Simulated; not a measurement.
**Al₂O₃: a line through a two-coordinate scan**

One line of a two-coordinate grid on Al2O3 (R3m, No. 160; 5 atoms in the cell): strain +e along z and -e/2 along x and y is varied, at amplitude of mode 4 (231 cm⁻¹) = −0.173 Å.

Computed with an electronic-structure code (DFT LDA, scalar-relativistic, plane waves, PAW, unless a step's input says otherwise).

## 1. The starting structure

The structure is trigonal, space group R3m (No. 160). Conventional cell: a = 2.988 Å, b = 2.988 Å, c = 17.153 Å, α = 90.00°, β = 90.00°, γ = 120.00°. Al (site symmetry 3m) is surrounded by 6 O at 1.95 to 1.97 Å. Around Al (site symmetry 3m) lie 5 O at 1.73 to 1.94 Å. Around O (site symmetry 3m) lie 3 Al at 1.73 Å. Around O (site symmetry 3m) lie 4 Al at 1.91 to 1.97 Å. O (site symmetry 3m) is surrounded by 4 Al at 1.94 to 1.95 Å.

Structure file:

```cif
data_structure
_symmetry_space_group_name_H-M 'P 1'
_symmetry_Int_Tables_number 1
_cell_length_a 5.9723
_cell_length_b 5.9723
_cell_length_c 5.9723
_cell_angle_alpha 28.976
_cell_angle_beta 28.976
_cell_angle_gamma 28.976
_cell_volume 44.22
loop_
_atom_site_label
_atom_site_type_symbol
_atom_site_fract_x
_atom_site_fract_y
_atom_site_fract_z
_atom_site_occupancy
Al1 Al 0.80702 0.80702 0.80702 1
Al2 Al 0.30666 0.30666 0.30666 1
O1 O 0.97186 0.97186 0.97186 1
O2 O 0.41790 0.41790 0.41790 1
O3 O 0.19357 0.19357 0.19357 1
```

It goes back to an entry of the Materials Project, which need not be the stable form.

It is the result of an earlier relaxation at this level (volume 8.84 Å³/atom; gap on the mesh: 4.36 eV).

## 2. The scan

The energy is mapped over a normal mode and a strain (zone-centre modes of the cell shown).

First coordinate, amplitude of mode 4 (231 cm⁻¹), largest displacement in the unstrained cell: 7 values from −0.173 Å. Second coordinate, strain +e along z and -e/2 along x and y: 7 values from −7.00 %.

Nothing else is relaxed (the pattern is fixed in fractional coordinates). Energies count from the relaxed high-symmetry cell. Points are written as (first, second).

The modes come from a phonon run on the reference cell, made beforehand.

The patterns, per unit of each coordinate (Å):

| atom | x1 | y1 | z1 |
| --- | --- | --- | --- |
| Al1 | -0.500 | 0.866 | 0.000 |
| Al2 | 0.451 | -0.781 | 0.000 |
| O3 | 0.423 | -0.733 | 0.000 |
| O4 | -0.141 | 0.244 | 0.000 |
| O5 | -0.199 | 0.345 | 0.000 |

## 3. Grid point (−0.173 Å, −7.00 %)

Input file input.yaml:

```yaml
crystal:
  lattice:
    - [1.546462099, 0.8928503091, 5.3174620174]
    - [-1.546462099, 0.8928503091, 5.3174620174]
    - [0.0, -1.7857006183, 5.3174620174]
  atoms:
    - { symbol: Al, position: [0.8070175507, 0.7491257342, 0.8649093672] }
    - { symbol: Al, position: [0.3066577902, 0.3588493803, 0.2544662001] }
    - { symbol: O, position: [0.9718568122, 1.0208464073, 0.9228672171] }
    - { symbol: O, position: [0.4178961341, 0.4015633905, 0.4342288777] }
    - { symbol: O, position: [0.1935706928, 0.1705269969, 0.2166143887] }
basis:
  ecutwfc: 520.0
kpoints:
  mp_grid: { grid: [9, 9, 9] }
hamiltonian:
  xc: lda
scf:
  occupations: { method: gaussian, width: 0.05 }
output:
  forces: true
  stress: true
  eigenvalues: true
```

Command:

```bash
> dft run input.yaml --threads 1 --pin off --max-ram 2048MiB --backend cpu --events-out ev --progress --plain --runs-dir out
```

The program printed, cut to the lines that bear on the results:

```text
Warning: RAYON_NUM_THREADS=1 ignored (pool sized by the plan → 1); use --threads N
[...]
Pseudopotentials: kind: paw
Pseudopotential: Al, paw, valence charge 3, recommended cutoff 420 eV (normal), Al.paw
Pseudopotential: O, paw, valence charge 6, recommended cutoff 420 eV (normal), O.paw
Functional definition: SPW92
[...]
Crystal: 5 atoms, lattice volume = 44.053 Å³
Basis set: ecut = 520 eV, 1189 PW (Γ), FFT grids on a1−a3, a2−a3, a3
Bands: 17, of which v1, the nominal top of the filled ones, is band 12 counted from 1 (11 counted from 0)
Symmetry: 1 space group operations
Space group: P1 (ITA 1), of the structure as read, at distance tolerance 3.5e-5 Å
k-points: 365 of 729 (time reversal used)
[...]
SCF iter   1: F=—  HF=-2698.820500 eV  |F-HF|=—  |Δ(HF+E_count)|=         —  Δρ=1.55e-2  dr2=9.34e-2  ethr=1.77e-3  ⟨swp⟩=6.0  Hψ=35697  notcnv=0
[...]
SCF iter   6: F=-2698.792601 eV  HF=-2698.792601 eV  |F-HF|=2.58e-9  |Δ(HF+E_count)|=   7.38e-9  Δρ=4.07e-6  dr2=4.29e-9  ethr=3.26e-10  ⟨swp⟩=2.1  Hψ=20856  notcnv=0
[...]
SCF converged after 6 iterations
Free energy (F): -2698.792601 eV
[...]
E sigma→0 (E₀):  -2698.792601 eV
Fermi energy:    9.840304 eV
[...]
--- Forces (eV/Å), atoms counted from 1 ---
  atom   1  Al    -0.39417454     0.75290783     0.46103476
  atom   2  Al     0.36035663    -0.57670237    -0.31956686
  atom   3  O      0.23181979    -0.82325505    -0.06073852
  atom   4  O     -0.17889863     0.20868382     0.78952778
  atom   5  O     -0.01910295     0.43836048    -0.87025376
[...]
--- Stress (GPa, compression-positive) ---
      -15.956934       2.940986       1.980247
        2.940986      -6.158811      -0.844415
        1.980247      -0.844416      26.949619
  P = ⅓ Tr σ = 1.6113 GPa (16.113 kbar)
--- Band table (eV; the first three rows and the last of 365) ---
  k-point 0: bands = ["-11.7308", "-9.4512", "-8.9653", "2.6669", "3.7478", "4.3875", "4.4837", "5.2441", "5.2821", "6.3515", "6.6083", "7.9453", "11.7353", "15.1539", "15.6557", "19.2228"]
[...]
```

Run time: 14 s. Hardware: 1 thread of Intel Xeon 6975P-C (Granite Rapids), shared host; peak memory 0.67 GiB.

On the map this point reads 0.583 eV.

## 4. Grid point (−0.173 Å, −4.67 %)

input.yaml, as its differences from that of step 3:

```diff
@@ -2,5 +2,5 @@
   lattice:
-    - [1.546462099, 0.8928503091, 5.3174620174]
-    - [-1.546462099, 0.8928503091, 5.3174620174]
-    - [0.0, -1.7857006183, 5.3174620174]
+    - [1.5290550618, 0.8828003515, 5.4506844529]
+    - [-1.5290550618, 0.8828003515, 5.4506844529]
+    - [0.0, -1.7656007031, 5.4506844529]
   atoms:
```

Command:

```bash
> dft run input.yaml --threads 1 --pin off --max-ram 2048MiB --backend cpu --events-out ev --progress --plain --runs-dir out
```

The program printed, cut to the lines that bear on the results:

```text
Warning: RAYON_NUM_THREADS=1 ignored (pool sized by the plan → 1); use --threads N
[...]
[... 4 set-up lines as earlier in the session ...]
[...]
Crystal: 5 atoms, lattice volume = 44.146 Å³
Basis set: ecut = 520 eV, 1203 PW (Γ), FFT grids on a1−a3, a2−a3, a3
Bands: 17, of which v1, the nominal top of the filled ones, is band 12 counted from 1 (11 counted from 0)
[... 2 set-up lines as earlier in the session ...]
k-points: 365 of 729 (time reversal used)
[...]
SCF iter   1: F=—  HF=-2699.033171 eV  |F-HF|=—  |Δ(HF+E_count)|=         —  Δρ=1.54e-2  dr2=9.25e-2  ethr=1.77e-3  ⟨swp⟩=5.9  Hψ=35612  notcnv=0
[...]
SCF iter   6: F=-2699.005344 eV  HF=-2699.005344 eV  |F-HF|=3.19e-9  |Δ(HF+E_count)|=   8.80e-9  Δρ=4.49e-6  dr2=5.09e-9  ethr=3.06e-10  ⟨swp⟩=2.1  Hψ=21158  notcnv=0
[...]
SCF converged after 6 iterations
Free energy (F): -2699.005344 eV
[...]
E sigma→0 (E₀):  -2699.005344 eV
Fermi energy:    9.871051 eV
[...]
--- Forces (eV/Å), atoms counted from 1 ---
  atom   1  Al    -0.41109322     0.77646396     0.28377191
  atom   2  Al     0.39402773    -0.63769544    -0.18309081
  atom   3  O      0.18265019    -0.69323874    -0.01651031
  atom   4  O     -0.16784193     0.17127915     0.36586603
  atom   5  O      0.00225667     0.38318664    -0.45003722
[...]
--- Stress (GPa, compression-positive) ---
      -12.231645       2.513629       1.745975
        2.513629      -3.842014      -0.599583
        1.745975      -0.599584      18.036469
  P = ⅓ Tr σ = 0.6543 GPa (6.543 kbar)
--- Band table (eV; the first three rows and the last of 365) ---
  k-point 0: bands = ["-11.7807", "-9.7034", "-8.9813", "2.6571", "3.5721", "4.2374", "4.2786", "5.3716", "5.4176", "6.4422", "6.6067", "7.9025", "11.8396", "15.1464", "15.5743", "19.4498"]
[...]
```

Wall time 14 s (1 thread of Intel Xeon 6975P-C (Granite Rapids), shared host); peak memory 0.67 GiB.

Energy on the map's scale: 0.370 eV.

## 5. Changed: same input

input.yaml, as its differences from that of step 4:

```diff
@@ -21,3 +21,3 @@
   forces: true
+  eigenvalues: true
   stress: true
-  eigenvalues: true
```

Command:

```bash
> dft run input.yaml --threads 1 --pin off --max-ram 2048MiB --backend cpu --events-out ev --progress --plain --runs-dir out
```

The program printed, cut to the lines that bear on the results:

```text
Warning: RAYON_NUM_THREADS=1 ignored (pool sized by the plan → 1); use --threads N
[...]
[... 4 set-up lines as earlier in the session ...]
[...]
Crystal: 5 atoms, lattice volume = 44.146 Å³
Basis set: ecut = 520 eV, 1203 PW (Γ), FFT grids on a1−a3, a2−a3, a3
Bands: 17, of which v1, the nominal top of the filled ones, is band 12 counted from 1 (11 counted from 0)
[... 2 set-up lines as earlier in the session ...]
k-points: 365 of 729 (time reversal used)
[...]
SCF iter   1: F=—  HF=-2699.033171 eV  |F-HF|=—  |Δ(HF+E_count)|=         —  Δρ=1.54e-2  dr2=9.25e-2  ethr=1.77e-3  ⟨swp⟩=5.9  Hψ=35612  notcnv=0
[...]
SCF iter   6: F=-2699.005344 eV  HF=-2699.005344 eV  |F-HF|=3.19e-9  |Δ(HF+E_count)|=   8.80e-9  Δρ=4.49e-6  dr2=5.09e-9  ethr=3.06e-10  ⟨swp⟩=2.1  Hψ=21158  notcnv=0
[...]
SCF converged after 6 iterations
Free energy (F): -2699.005344 eV
[...]
E sigma→0 (E₀):  -2699.005344 eV
Fermi energy:    9.871051 eV
[...]
--- Forces (eV/Å), atoms counted from 1 ---
  atom   1  Al    -0.41109322     0.77646396     0.28377191
  atom   2  Al     0.39402773    -0.63769544    -0.18309081
  atom   3  O      0.18265019    -0.69323874    -0.01651031
  atom   4  O     -0.16784193     0.17127915     0.36586603
  atom   5  O      0.00225667     0.38318664    -0.45003722
[...]
--- Stress (GPa, compression-positive) ---
      -12.231645       2.513629       1.745975
        2.513629      -3.842014      -0.599583
        1.745975      -0.599584      18.036469
  P = ⅓ Tr σ = 0.6543 GPa (6.543 kbar)
--- Band table (eV; the first three rows and the last of 365) ---
  k-point 0: bands = ["-11.7807", "-9.7034", "-8.9813", "2.6571", "3.5721", "4.2374", "4.2786", "5.3716", "5.4176", "6.4422", "6.6067", "7.9025", "11.8396", "15.1464", "15.5743", "19.4498"]
[...]
```

Run time: 14 s. Hardware: 1 thread of Intel Xeon 6975P-C (Granite Rapids), shared host; peak memory 0.67 GiB.

| run | ending | energy change | pressure (GPa) | gap (eV) | force (eV/Å) | cycles | time |
| --- | --- | --- | --- | --- | --- | --- | --- |
| step 4 | converged | 0 | 0.7 | 3.94 | 0.92 | 6 | 14 s |
| variant | converged | 0.0 meV/atom | 0.7 | 3.94 | 0.92 | 6 | 14 s |

Energy and cycle count are those of the reference, so the change (incidental keys) left the result and the number of cycles as they were.

## 6. Point (−0.173 Å, −2.33 %)

input.yaml, as its differences from that of step 4:

```diff
@@ -2,5 +2,5 @@
   lattice:
-    - [1.5290550618, 0.8828003515, 5.4506844529]
-    - [-1.5290550618, 0.8828003515, 5.4506844529]
-    - [0.0, -1.7656007031, 5.4506844529]
+    - [1.5115733163, 0.8727072611, 5.5844786585]
+    - [-1.5115733163, 0.8727072611, 5.5844786585]
+    - [0.0, -1.7454145222, 5.5844786585]
   atoms:
```

Command:

```bash
> dft run input.yaml --threads 1 --pin off --max-ram 2048MiB --backend cpu --events-out ev --progress --plain --runs-dir out
```

The program printed, cut to the lines that bear on the results:

```text
[...]
SCF converged after 6 iterations
Free energy (F): -2699.137310 eV
[...]
E sigma→0 (E₀):  -2699.137310 eV
Fermi energy:    9.893642 eV
[...]
--- Forces (eV/Å), atoms counted from 1 ---
  atom   1  Al    -0.42841257     0.80116151     0.13060063
  atom   2  Al     0.41488586    -0.67633118    -0.06706701
  atom   3  O      0.13651881    -0.57191580     0.01032271
  atom   4  O     -0.15034595     0.12495543     0.07258141
  atom   5  O      0.02735304     0.32212561    -0.14644422
[...]
--- Stress (GPa, compression-positive) ---
       -7.716003       2.116559       1.553114
        2.116559      -0.611358      -0.395995
        1.553113      -0.395995       9.807472
  P = ⅓ Tr σ = 0.4934 GPa (4.934 kbar)
--- Band table (eV; the first three rows and the last of 365) ---
  k-point 0: bands = ["-11.8621", "-9.9376", "-8.9831", "2.6513", "3.3786", "4.0348", "4.0533", "5.5212", "5.5775", "6.5601", "6.6504", "7.8484", "11.9389", "15.1972", "15.5239", "19.6763"]
[...]
```

Run time: 15 s. Hardware: 1 thread of Intel Xeon 6975P-C (Granite Rapids), shared host; peak memory 0.68 GiB.

Energy on the map's scale: 0.238 eV.

## 7. The same system, input altered

input.yaml, as its differences from that of step 6:

```diff
@@ -17,7 +17,9 @@
   xc: lda
+  hubbard: { sites: [{ species: Al, l: p, u_eff: 20.0 }] }
 scf:
   occupations: { method: gaussian, width: 0.05 }
+  max_iter: 75
 output:
   forces: true
+  eigenvalues: true
   stress: true
-  eigenvalues: true
```

Command:

```bash
> dft run input.yaml --threads 1 --pin off --max-ram 2048MiB --backend cpu --events-out ev --progress --plain --runs-dir out
```

The program printed, cut to the lines that bear on the results:

```text
Warning: RAYON_NUM_THREADS=1 ignored (pool sized by the plan → 1); use --threads N
[...]
Al: projections on atomic orbitals take those of the free atom [Ne] 3s2 3p1, of charge +0.00 (hamiltonian.pseudopotentials.projection_atoms); the dataset's partial waves leave at most 3.3e-8 of an orbital's norm unspanned inside its sphere
O: projections on atomic orbitals take those of the free atom [He] 2s2 2p4, of charge +0.00 (hamiltonian.pseudopotentials.projection_atoms); the dataset's partial waves leave at most 1.9e-8 of an orbital's norm unspanned inside its sphere
[...]
[... 4 set-up lines as earlier in the session ...]
[...]
Crystal: 5 atoms, lattice volume = 44.201 Å³
Basis set: ecut = 520 eV, 1209 PW (Γ), FFT grids on a1−a3, a2−a3, a3
[...]
SCF converged after 9 iterations
Free energy (F): -2681.617551 eV
[...]
E sigma→0 (E₀):  -2681.617551 eV
Fermi energy:    10.701264 eV
[...]
--- Forces (eV/Å), atoms counted from 1 ---
  atom   1  Al    -0.23225100     0.45086182     0.14788700
  atom   2  Al     0.40125086    -0.63206347    -0.10455520
  atom   3  O      0.12073970    -0.57096002    -0.00521525
  atom   4  O     -0.22109442     0.28276587     0.12093455
  atom   5  O     -0.06864552     0.46938963    -0.15907848
[...]
--- Stress (GPa, compression-positive) ---
        3.486646       2.059304       1.870746
        2.059303      10.548140      -0.777825
        1.870745      -0.777827      19.519344
  P = ⅓ Tr σ = 11.1847 GPa (111.847 kbar)
--- Band table (eV; the first three rows and the last of 365) ---
  k-point 0: bands = ["-11.0342", "-8.9761", "-6.2244", "3.4666", "5.1355", "5.1560", "5.2646", "6.5776", "6.6399", "7.9448", "8.0258", "9.0657", "12.3369", "15.8232", "20.8495", "22.9867", "23.1567"]
[...]
Occupation matrices written to <dir>
```

It took 29 s on 1 thread of Intel Xeon 6975P-C (Granite Rapids), shared host; peak memory 0.93 GiB.

## 8. A look at that input

This run ends as converged. Convergence says nothing about whether the input makes sense.

In the input, hamiltonian.hubbard.sites is [{species: Al, l: p, u_eff: 20.0}]. A U of this value distorts the shell's occupations and the levels near the Fermi energy.

To undo it: delete hamiltonian.hubbard.sites.

| run | ending | energy change | pressure (GPa) | gap (eV) | force (eV/Å) | cycles | time |
| --- | --- | --- | --- | --- | --- | --- | --- |
| step 6 | converged | 0 | 0.5 | 4.09 | 0.92 | 6 | 15 s |
| altered | converged | +3.50 eV/atom (U changed: no physical gain or loss) | 11.2 | 3.27 | 0.76 | 9 | 29 s |

Changing the Hubbard U moves the energy by +3.50 eV/atom, and the pressure goes from 0.5 to 11.2 GPa, the gap on the mesh goes from 4.09 to 3.27 eV and the largest force goes from 0.92 to 0.76 eV/Å. The U term adds an energy of its own, so the shift says nothing about which run is better. Cost: 9 SCF cycles against 6, 29 s against 15 s.

## 9. Point (−0.173 Å, 0.00 %)

input.yaml, as its differences from that of step 6:

```diff
@@ -2,5 +2,5 @@
   lattice:
-    - [1.5115733163, 0.8727072611, 5.5844786585]
-    - [-1.5115733163, 0.8727072611, 5.5844786585]
-    - [0.0, -1.7454145222, 5.5844786585]
+    - [1.4941662792, 0.8626573035, 5.717701094]
+    - [-1.4941662792, 0.8626573035, 5.717701094]
+    - [0.0, -1.725314607, 5.717701094]
   atoms:
```

Command:

```bash
> dft run input.yaml --threads 1 --pin off --max-ram 2048MiB --backend cpu --events-out ev --progress --plain --runs-dir out
```

The program printed, cut to the lines that bear on the results:

```text
Warning: RAYON_NUM_THREADS=1 ignored (pool sized by the plan → 1); use --threads N
[...]
[... 4 set-up lines as earlier in the session ...]
[...]
Crystal: 5 atoms, lattice volume = 44.219 Å³
Basis set: ecut = 520 eV, 1221 PW (Γ), FFT grids on a1−a3, a2−a3, a3
Bands: 17, of which v1, the nominal top of the filled ones, is band 12 counted from 1 (11 counted from 0)
[... 2 set-up lines as earlier in the session ...]
k-points: 365 of 729 (time reversal used)
[...]
SCF iter   1: F=—  HF=-2699.215717 eV  |F-HF|=—  |Δ(HF+E_count)|=         —  Δρ=1.52e-2  dr2=9.07e-2  ethr=1.77e-3  ⟨swp⟩=5.8  Hψ=35902  notcnv=0
[...]
SCF iter   6: F=-2699.187914 eV  HF=-2699.187914 eV  |F-HF|=4.35e-9  |Δ(HF+E_count)|=   5.87e-9  Δρ=4.74e-6  dr2=5.89e-9  ethr=2.17e-10  ⟨swp⟩=2.1  Hψ=21272  notcnv=0
[...]
SCF converged after 6 iterations
Free energy (F): -2699.187914 eV
[...]
E sigma→0 (E₀):  -2699.187914 eV
Fermi energy:    9.906358 eV
[...]
--- Forces (eV/Å), atoms counted from 1 ---
  atom   1  Al    -0.44556093     0.82601811     0.00161727
  atom   2  Al     0.42684001    -0.69933100     0.03208349
  atom   3  O      0.09339816    -0.45974938     0.02191156
  atom   4  O     -0.12893396     0.07424475    -0.11343170
  atom   5  O      0.05425677     0.25881212     0.05780816
[...]
--- Stress (GPa, compression-positive) ---
       -2.406877       1.753907       1.397808
        1.753907       3.535889      -0.230884
        1.397808      -0.230884       2.117931
  P = ⅓ Tr σ = 1.0823 GPa (10.823 kbar)
--- Band table (eV; the first three rows and the last of 365) ---
  k-point 0: bands = ["-11.9899", "-10.1336", "-8.9721", "2.6489", "3.1670", "3.7815", "3.8183", "5.6929", "5.7596", "6.7036", "6.7368", "7.7859", "12.0268", "15.3019", "15.5122", "19.8953"]
[...]
```

It took 14 s on 1 thread of Intel Xeon 6975P-C (Granite Rapids), shared host; peak memory 0.68 GiB.

That is 0.188 eV from the zero.

(Continued in part 2 of 2.)
